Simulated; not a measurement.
# Al3GaN4: how settings move the results, part 2 of 2

Aim, for Al3GaN4: see how the mixing preconditioner moves the results, then test the SCF method.

DFT PBE, scalar-relativistic, plane waves, PAW. The steps go on from the part before.

**10. SCF method: direct-min**

input.yaml reads:

```yaml
crystal:
  lattice:
    - [4.40143853, 0.0, 0.0]
    - [0.0, 4.40143853, 0.0]
    - [0.0, 0.0, 4.40143853]
  atoms:
    - { symbol: Al, position: [0.5, 0.5, 0.0] }
    - { symbol: Al, position: [0.5, 0.0, 0.5] }
    - { symbol: Al, position: [0.0, 0.5, 0.5] }
    - { symbol: Ga, position: [0.0, 0.0, 0.0] }
    - { symbol: "N", position: [0.74416343, 0.74416343, 0.25583657] }
    - { symbol: "N", position: [0.74416343, 0.25583657, 0.74416343] }
    - { symbol: "N", position: [0.25583657, 0.74416343, 0.74416343] }
    - { symbol: "N", position: [0.25583657, 0.25583657, 0.25583657] }
basis:
  ecutwfc: 420
kpoints:
  mp_grid: { grid: [6, 6, 6] }
hamiltonian:
  xc: pbe
scf:
  occupations: { method: gaussian, width: 0.02 }
  algorithm: direct_min
output:
  forces: true
  stress: true
  eigenvalues: true
```

Started as:

```bash
$ dft run input.yaml --threads 2 --pin off --max-ram 5120MiB --backend cpu --events-out ev --progress --plain --runs-dir out
```

Log:

```text
Warning: RAYON_NUM_THREADS=2 ignored (pool sized by the plan → 2); use --threads N
Engine: dft, x86_64-unknown-linux-gnu
Pseudopotentials: kind: paw
Pseudopotential: Al, paw, valence charge 3, recommended cutoff 420 eV (normal), Al.paw
Pseudopotential: Ga, paw, valence charge 13, recommended cutoff 420 eV (normal), Ga.paw
Pseudopotential: N, paw, valence charge 5, recommended cutoff 420 eV (normal), N.paw
Functional definition: PBE
  parameter kappa = 0.804
  parameter beta = 0.06672455060314922
  exchange = pbe_x(kappa = kappa, mu = beta*pi^2/3)
  correlation = pbe_c(beta = beta)
Crystal: 8 atoms, lattice volume = 85.268 Å³
Basis set: ecut = 420 eV, 1743 PW (Γ), exchange–correlation on 60×60×60 points (8 copies of the dense FFT grid, shifted against one another)
Bands: 29, of which v1, the nominal top of the filled ones, is band 21 counted from 1 (20 counted from 0)
Symmetry: 24 space group operations
Space group: P-43m (ITA 215), of the structure as read, at distance tolerance 4.4e-5 Å
k-points: 20 of 216 (time reversal used)
Non-local potential: Al, projectors of the file, l = 0: 2, l = 1: 2, l = 2: 1
Non-local potential: Ga, projectors of the file, l = 0: 2, l = 1: 2, l = 2: 3, l = 3: 1
Non-local potential: N, projectors of the file, l = 0: 2, l = 1: 2, l = 2: 1
PAW form: soft (Blöchl's): semilocal exchange-correlation on the pseudo side does not see the compensation charge
PAW one-centre angular grid: Al, 110 points (default); XC on 64 Gauss nodes
PAW one-centre angular grid: Ga, 590 points (default); XC on 64 Gauss nodes
PAW one-centre angular grid: N, 110 points (default); XC on 64 Gauss nodes
Initial density: superposition of atomic densities (neutral atoms: chi_scale 0, normalization atom), corrected by the library's trained network
Initial wavefunctions: pseudopotential atomic-orbital guess
Functional: x = pbe(κ = 0.804, μ = 0.2195149727645171), c = pbe(β = 0.06672455060314922)
SCF iter   1: F=—  HF=-6940.496814 eV  |F-HF|=—  |Δ(HF+E_count)|=         —  Δρ=1.15e-3  dr2=7.42e-4  ethr=1.77e-3  ⟨swp⟩=10.6  Hψ=3110  notcnv=0
preconditioner: auto → Resta (q_TF=auto, 2.425 Å⁻¹)  ε∞=4.1  [insulator: Δε(μ)=3.458 eV  Ē_g=14.784 eV  σ=0.020 eV  W_gap=1.00  n_scr=18 (ndim 8)  ℏωp=26.1 eV  f_vac=0.000  D(μ)=0.00/eV (n_scr^D=0)  ε∞_Penn≈4.1]
SCF iter   2: F=—  HF=-6940.498482 eV  |F-HF|=—  |Δ(HF+E_count)|=   1.67e-3  Δρ=7.45e-4  dr2=3.70e-4  ethr=1.77e-6  ⟨swp⟩=5.7  Hψ=2316  notcnv=0  defer=7
iter 3 solved again at ethr=7.11e-8 eV; its pass at ethr=8.81e-7 eV (dr2=2.99e-5 eV) is discarded
SCF iter   3: F=—  HF=-6940.498373 eV  |F-HF|=—  |Δ(HF+E_count)|=   1.09e-4  Δρ=1.96e-4  dr2=3.24e-5  ethr=7.11e-8  ⟨swp⟩=2.9  Hψ=2317  notcnv=0
SCF iter   4: F=—  HF=-6940.498362 eV  |F-HF|=—  |Δ(HF+E_count)|=   1.09e-5  Δρ=9.95e-6  dr2=1.83e-7  ethr=7.11e-8  ⟨swp⟩=2.0  Hψ=1006  notcnv=0
SCF iter   5: F=-6940.498362 eV  HF=-6940.498362 eV  |F-HF|=5.81e-9  |Δ(HF+E_count)|=   5.78e-8  Δρ=2.81e-6  dr2=6.99e-9  ethr=4.35e-10  ⟨swp⟩=4.0  Hψ=1417  notcnv=0
the search or the solves at the SCF's close seem to have found levels that the self-consistency loop had missed (the run counts 1). By its estimate they hold under 1e-12 electrons; where the run keeps them, the occupations were computed again with them
SCF 1 converged in 5 iterations: F = -6940.498362 eV  dr2 = 6.99e-9
  Residual-converged pass: ⟨swp⟩=3.0  Hψ=1218  notcnv=0  max |occ|·‖R‖ = 6.4e-6 eV (tolerance 6.7e-6 eV)  dr2=7.09e-9  dr2_onsite=8.90e-10  max |Δocc| = 0.0e0
SCF converged after 5 iterations
Stability not checked: this state was not tested for a lower state beside it, because a direct minimisation reached the state, and no test of it is asked (direct_minimisation; see scf.lower_state_search)
Free energy (F): -6940.498362 eV
Harris-Foulkes:  -6940.498362 eV  (|F-HF|=5.81e-9)
Internal energy: -6940.498362 eV  (E = F + TS)
E sigma→0 (E₀):  -6940.498362 eV
Fermi energy:    9.388933 eV
--- Per-component energies (eV) ---
  E_band       = 27.846088
  E_kinetic    = 725.730207
  E_local      = -3063.890038  (includes V_loc(G=0)·N_el)
  E_nonlocal   = 640.896770
  E_hartree    = 1345.180130
  E_xc         = -434.408161
  E_vxc        = -458.156960  (∫ρ·V_xc dr)
  E_paw        = -3905.851068  (= ΣΔE_a)
  E_vpaw       = -507.095479  (= ΣTr[D̂ρ^β])
  E_aug_tail   = 0.000339  (compensation charges beyond the density's cutoff)
  E_ewald      = -2248.156541
  E_smearing   = -0.000000  (= −TS)
  E_closure    = 0.000000  (closes the sum)
  Σ components = -6940.498362   (vs F -6940.498362, Δ=0.00e0)
--- Forces (eV/Å), atoms counted from 1 ---
  atom   1  Al    -0.00000000     0.00000000    -0.00000000
  atom   2  Al    -0.00000000     0.00000000    -0.00000000
  atom   3  Al    -0.00000000     0.00000000     0.00000000
  atom   4  Ga    -0.00000000     0.00000000     0.00000000
  atom   5  N     -0.01260597    -0.01260597     0.01260597
  atom   6  N     -0.01260597     0.01260597    -0.01260597
  atom   7  N      0.01260597    -0.01260597    -0.01260597
  atom   8  N      0.01260597     0.01260597     0.01260597
  max |Σ_I F_I| component: 1.04e-16 eV/Å
--- Stress (GPa, compression-positive) ---
        4.990987       0.000000       0.000000
        0.000000       4.990987       0.000000
       -0.000000      -0.000000       4.990987
  P = ⅓ Tr σ = 4.9910 GPa (49.910 kbar)
--- Band table (eV; the first three rows and the last of 20) ---
  k-point 0: bands = ["-7.5227", "-5.8056", "-5.8056", "-5.8056", "-5.0332", "-5.0332", "-4.0683", "-4.0683", "-4.0683", "1.9428", "2.8141", "2.8141", "5.6830", "5.6830", "5.6830", "5.6914", "5.6914", "5.6914", "7.6603", "7.6603", "7.6603", "11.1176", "11.1176", "11.1176", "11.1679", "14.7086", "16.3810", "16.3810", "19.6346"]
  k-point 1: bands = ["-7.3964", "-5.8603", "-5.8126", "-5.8126", "-5.0318", "-5.0285", "-4.2803", "-4.0426", "-4.0426", "2.1637", "2.9447", "3.0455", "5.3559", "5.4142", "5.4142", "5.4370", "5.7986", "5.7986", "7.0561", "7.5165", "7.5165", "11.4356", "11.7082", "11.7082", "11.8787", "15.0997", "16.6606", "16.8231", "19.1684"]
  k-point 2: bands = ["-7.0433", "-6.0779", "-5.8264", "-5.8264", "-5.0291", "-5.0153", "-4.6742", "-3.9909", "-3.9909", "2.6766", "3.3066", "3.6869", "4.6311", "4.8431", "4.9611", "4.9611", "5.9302", "6.1088", "6.1088", "7.1253", "7.1253", "12.4079", "12.9925", "13.0073", "13.0073", "15.8603", "17.3817", "17.9049", "18.3468"]
  k-point 19: bands = ["-6.1510", "-6.1510", "-6.1510", "-5.5935", "-4.9967", "-4.9967", "-4.3127", "-4.3127", "-4.3127", "1.0911", "1.7089", "1.7089", "1.7089", "6.9320", "6.9320", "6.9320", "7.0570", "7.0570", "7.3022", "7.3022", "7.3022", "13.2099", "14.6977", "14.6977", "14.6977", "17.1662", "17.3550", "17.3550", "17.3550"]
```

It took 10 s on 2 threads of Intel Xeon at 2.50GHz (Skylake/Cascade Lake), shared host; peak memory 0.4 GiB.

Result: -867.5623 eV/atom at zero smearing, pressure 4.99 GPa, largest force 0.022 eV/Å and a gap of 3.46 eV on the mesh.

**11. SCF method: davidson**

Changes to input.yaml since step 10:

```diff
@@ -22,3 +22,3 @@
   occupations: { method: gaussian, width: 0.02 }
-  algorithm: direct_min
+  eigensolver: { kind: davidson }
 output:
```

Started as:

```bash
$ dft run input.yaml --threads 2 --pin off --max-ram 5120MiB --backend cpu --events-out ev --progress --plain --runs-dir out
```

Log:

```text
Warning: RAYON_NUM_THREADS=2 ignored (pool sized by the plan → 2); use --threads N
[... 10 set-up lines as earlier in the session ...]
Crystal: 8 atoms, lattice volume = 85.268 Å³
Basis set: ecut = 420 eV, 1743 PW (Γ), exchange–correlation on 60×60×60 points (8 copies of the dense FFT grid, shifted against one another)
Bands: 29, of which v1, the nominal top of the filled ones, is band 21 counted from 1 (20 counted from 0)
[... 2 set-up lines as earlier in the session ...]
k-points: 20 of 216 (time reversal used)
[... 10 set-up lines as earlier in the session ...]
SCF iter   1: F=—  HF=-6940.496683 eV  |F-HF|=—  |Δ(HF+E_count)|=         —  Δρ=1.15e-3  dr2=7.40e-4  ethr=1.77e-3  ⟨swp⟩=10.6  Hψ=3110  notcnv=0
preconditioner: auto → Resta (q_TF=auto, 2.425 Å⁻¹)  ε∞=4.1  [insulator: Δε(μ)=3.458 eV  Ē_g=14.784 eV  σ=0.020 eV  W_gap=1.00  n_scr=18 (ndim 8)  ℏωp=26.1 eV  f_vac=0.000  D(μ)=0.00/eV (n_scr^D=0)  ε∞_Penn≈4.1]
SCF iter   2: F=—  HF=-6940.498102 eV  |F-HF|=—  |Δ(HF+E_count)|=   1.42e-3  Δρ=5.96e-4  dr2=2.27e-4  ethr=1.76e-6  ⟨swp⟩=5.5  Hψ=2240  notcnv=0  defer=7
SCF iter   3: F=—  HF=-6940.498212 eV  |F-HF|=—  |Δ(HF+E_count)|=   1.10e-4  Δρ=2.20e-4  dr2=3.14e-5  ethr=5.41e-7  ⟨swp⟩=3.0  Hψ=1144  notcnv=0  defer=1
automatic band count: iteration 3 solves 28 bands in place of 29: the levels show a gap, and the empty bands left out lie too high to hold charge; the band table lists the bands solved (type scf.n_extra_bands for more)
SCF iter   4: F=—  HF=-6940.498361 eV  |F-HF|=—  |Δ(HF+E_count)|=   1.49e-4  Δρ=8.72e-5  dr2=4.67e-6  ethr=7.47e-8  ⟨swp⟩=3.1  Hψ=1087  notcnv=0
iter 5 solved again at ethr=1.06e-9 eV; its pass at ethr=1.11e-8 eV (dr2=4.45e-7 eV) is discarded
SCF iter   5: F=—  HF=-6940.498362 eV  |F-HF|=—  |Δ(HF+E_count)|=   1.17e-6  Δρ=3.02e-5  dr2=4.47e-7  ethr=1.06e-9  ⟨swp⟩=2.5  Hψ=2442  notcnv=0
SCF iter   6: F=—  HF=-6940.498362 eV  |F-HF|=—  |Δ(HF+E_count)|=   2.16e-7  Δρ=1.00e-5  dr2=8.07e-8  ethr=1.06e-9  ⟨swp⟩=4.0  Hψ=1422  notcnv=0
SCF iter   7: F=-6940.498362 eV  HF=-6940.498362 eV  |F-HF|=1.00e-9  |Δ(HF+E_count)|=   3.33e-8  Δρ=3.55e-6  dr2=8.13e-9  ethr=1.92e-10  ⟨swp⟩=4.0  Hψ=1327  notcnv=0
SCF 1 converged in 7 iterations: F = -6940.498362 eV  dr2 = 8.13e-9
  Residual-converged pass: ⟨swp⟩=3.0  Hψ=1033  notcnv=0  max |occ|·‖R‖ = 6.6e-6 eV (tolerance 6.7e-6 eV)  dr2=7.87e-9  dr2_onsite=3.53e-9  max |Δocc| = 0.0e0
SCF converged after 7 iterations
Free energy (F): -6940.498362 eV
Harris-Foulkes:  -6940.498362 eV  (|F-HF|=1.00e-9)
Internal energy: -6940.498362 eV  (E = F + TS)
E sigma→0 (E₀):  -6940.498362 eV
Fermi energy:    9.388943 eV
--- Per-component energies (eV) ---
  E_band       = 27.847405
  E_kinetic    = 725.730415
  E_local      = -3063.888340  (includes V_loc(G=0)·N_el)
  E_nonlocal   = 640.896948
  E_hartree    = 1345.178399
  E_xc         = -434.408153
  E_vxc        = -458.156956  (∫ρ·V_xc dr)
  E_paw        = -3905.851430  (= ΣΔE_a)
  E_vpaw       = -507.095757  (= ΣTr[D̂ρ^β])
  E_aug_tail   = 0.000339  (compensation charges beyond the density's cutoff)
  E_ewald      = -2248.156541
  E_smearing   = -0.000000  (= −TS)
  E_closure    = 0.000000  (closes the sum)
  Σ components = -6940.498362   (vs F -6940.498362, Δ=0.00e0)
--- Forces (eV/Å), atoms counted from 1 ---
  atom   1  Al    -0.00000000     0.00000000     0.00000000
  atom   2  Al    -0.00000000     0.00000000    -0.00000000
  atom   3  Al    -0.00000000     0.00000000     0.00000000
  atom   4  Ga    -0.00000000     0.00000000    -0.00000000
  atom   5  N     -0.01263408    -0.01263408     0.01263408
  atom   6  N     -0.01263408     0.01263408    -0.01263408
  atom   7  N      0.01263408    -0.01263408    -0.01263408
  atom   8  N      0.01263408     0.01263408     0.01263408
  max |Σ_I F_I| component: 1.44e-16 eV/Å
--- Stress (GPa, compression-positive) ---
        4.990813      -0.000000       0.000000
       -0.000000       4.990813      -0.000000
        0.000000      -0.000000       4.990813
  P = ⅓ Tr σ = 4.9908 GPa (49.908 kbar)
--- Band table (eV; the first three rows and the last of 20) ---
  k-point 0: bands = ["-7.5227", "-5.8055", "-5.8055", "-5.8055", "-5.0331", "-5.0331", "-4.0683", "-4.0683", "-4.0683", "1.9428", "2.8141", "2.8141", "5.6830", "5.6830", "5.6830", "5.6914", "5.6914", "5.6914", "7.6603", "7.6603", "7.6603", "11.1176", "11.1176", "11.1176", "11.1679", "14.7086", "16.3810", "16.3810"]
  k-point 1: bands = ["-7.3964", "-5.8602", "-5.8126", "-5.8126", "-5.0317", "-5.0284", "-4.2802", "-4.0425", "-4.0425", "2.1637", "2.9447", "3.0455", "5.3559", "5.4142", "5.4142", "5.4370", "5.7986", "5.7986", "7.0561", "7.5165", "7.5165", "11.4357", "11.7082", "11.7082", "11.8787", "15.0997", "16.6606", "16.8231"]
  k-point 2: bands = ["-7.0433", "-6.0778", "-5.8263", "-5.8263", "-5.0289", "-5.0152", "-4.6741", "-3.9908", "-3.9908", "2.6766", "3.3066", "3.6869", "4.6311", "4.8431", "4.9611", "4.9611", "5.9302", "6.1088", "6.1088", "7.1253", "7.1253", "12.4080", "12.9926", "13.0073", "13.0073", "15.8603", "17.3817", "17.9049"]
  k-point 19: bands = ["-6.1509", "-6.1509", "-6.1509", "-5.5935", "-4.9966", "-4.9966", "-4.3126", "-4.3126", "-4.3126", "1.0911", "1.7089", "1.7089", "1.7089", "6.9320", "6.9320", "6.9320", "7.0570", "7.0570", "7.3022", "7.3022", "7.3022", "13.2099", "14.6977", "14.6977", "14.6977", "17.1663", "17.3550", "17.3550"]
```

Run time: 7.5 s. Hardware: 2 threads of Intel Xeon at 2.50GHz (Skylake/Cascade Lake), shared host; peak memory 0.35 GiB.

This run gives -867.5623 eV/atom at zero smearing, pressure 4.99 GPa, largest force 0.022 eV/Å and a gap of 3.46 eV on the mesh.

**12. The sweep of the SCF method side by side**

Broyden and MSR1 are mixers and start from plain atomic densities here; direct minimisation and the Davidson eigensolver start from the program's default start, so the two pairs are not like for like.

| SCF method | converged | SCF cycles | energy above the lowest (meV/atom) | CPU time |
| --- | --- | --- | --- | --- |
| broyden | yes | 10 | 0.00 | 9.8 s |
| msr1 | yes | 8 | 0.00 | 11 s |
| direct-min | yes | 5 | 0.00 | 19 s |
| davidson | yes | 7 | 0.00 | 14 s |

Times: CPU seconds on a shared machine, a rough guide.

Residual dr2 (eV) at cycles 1, 3, 5 and 9:

| SCF method | 1 | 3 | 5 | 9 |
| --- | --- | --- | --- | --- |
| broyden | 3.1e+01 | 4.2e-01 | 3.1e-03 | 1.2e-07 |
| msr1 | 3.1e+01 | 4.0e-01 | 2.1e-03 | done |
| direct-min | 7.4e-04 | 3.2e-05 | 7.0e-09 | done |
| davidson | 7.4e-04 | 3.1e-05 | 4.5e-07 | done |

**13. Summary of results**

What follows sums up all 2 parts.

```
                            quantity                       value
fewest cycles, mixing preconditioner  8 with none and kerker-dos
           fewest cycles, SCF method           5 with direct-min
```

In words: Cycles by mixing preconditioner: 8 for none and kerker-dos, up to 9 for ldos and resta. A difference of one cycle can be an accident of the threshold. All converged runs end on the same energy: here the setting changes the path, not the answer. For the SCF method, the fewest cycles, 5, come with direct-min; the most, 10, with broyden. Cycles differ in cost: the least time, 9.8 s, goes to broyden, and the two pairs had different starts. The converged energies agree, as they must where the state is the same.
